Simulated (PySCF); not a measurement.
# Carbon: the same states on changed settings

The task here is to estimate one member of a computed series from the others.

Program: PySCF 2.14.0. Level of theory: unrestricted determinants in a Gaussian basis, no spin-orbit coupling in the energies. These are calculated values, not measurements, unless marked.

**The system**

| Property | Result |
| --- | --- |
| Element | carbon (Z = 6) |
| Basis | cc-pVTZ (4s3p2d1f, 30 functions) |
| Hamiltonian | no relativity, point nucleus |
| State 1 | C⁺: [He] 2s2 2p1, 2P determinant |
| State 2 | C²⁺: [He] 2s2, closed-shell 1S |
| Methods | UHF, MN15, PBE, MP2, CCSD(T) |
| Core shells frozen in the correlated runs | valence: 1s2 (for C⁺) |

Outer shells as boxes (Hund's rule):

C+ [He] 2s2 2p1
```
[He] core
2s [↑↓]
2p [↑ ][  ][  ]
```

C2+ [He] 2s2
```
[He] core
2s [↑↓]
```

The sound run (cc-pVTZ, the non-relativistic Hamiltonian (point nucleus), symmetry-adapted start, fine grid, valence correlation) gave:

```
species             method  energy (hartree)
     C⁺                UHF         -37.29475
     C⁺               MN15         -37.39333
     C⁺                PBE         -37.37136
     C⁺      MP2 (valence)         -37.34544
     C⁺  CCSD(T) (valence)         -37.37042
    C²⁺                UHF         -36.40738
    C²⁺               MN15         -36.49626
    C²⁺                PBE         -36.45888
    C²⁺      MP2 (valence)         -36.45038
    C²⁺  CCSD(T) (valence)         -36.48027
```

The runs were made by one driver on top of PySCF. The scripts below sum up each run's settings (the driver also hands on starting orbitals that pick excited configurations, and frozen orbitals as a list rather than a count), and the logs come from the driver's own runs.

Set-up of the first run:

The driver's launch:

```bash
OMP_NUM_THREADS=1 python atomrun2.py TASK.json OUT
```

File input.py:

```python
from pyscf import gto, scf, dft, mp, cc
import basis_set_exchange as bse
mol = gto.M(atom="C 0 0 0", charge=1, spin=1, symmetry="D2h",
            basis=gto.basis.parse(bse.get_basis("cc-pVTZ", elements=["C"], fmt="nwchem", header=False)))
mf = scf.UHF(mol)
mf.irrep_nelec = {'Ag': (2, 2), 'B2u': (1, 0)}
mf.init_guess = "minao"
mf.max_cycle = 50
mf.kernel()
```

Among the steps run: Changed run, C⁺, method by method; Changed run, C²⁺.

One of the session's tables, all rows but one given; the rest of the session is left out.

Ionisation energy of C⁺:

| method | sound run (eV) |
| --- | --- |
| UHF | 24.146 |
| MN15 | 24.411 |
| PBE | 24.830 |
| MP2 | 24.356 |
| SCS-MP2 | 24.316 |
| CCSD | ? |
| CCSD(T) | 24.222 |

Q: Estimate the row for CCSD from the others.

**Answer.** sound run (eV): 24.191. In the column «sound run (eV)» it lies between UHF (24.146) and CCSD(T) (24.222).

Cost: 16 of the runs behind this (PySCF) took 0.07 to 0.33 s of wall time each (median 0.13 s), on one thread of Arm Neoverse V1. The hosts were shared with other jobs. Work shared with other runs, such as the integrals, isn't counted.
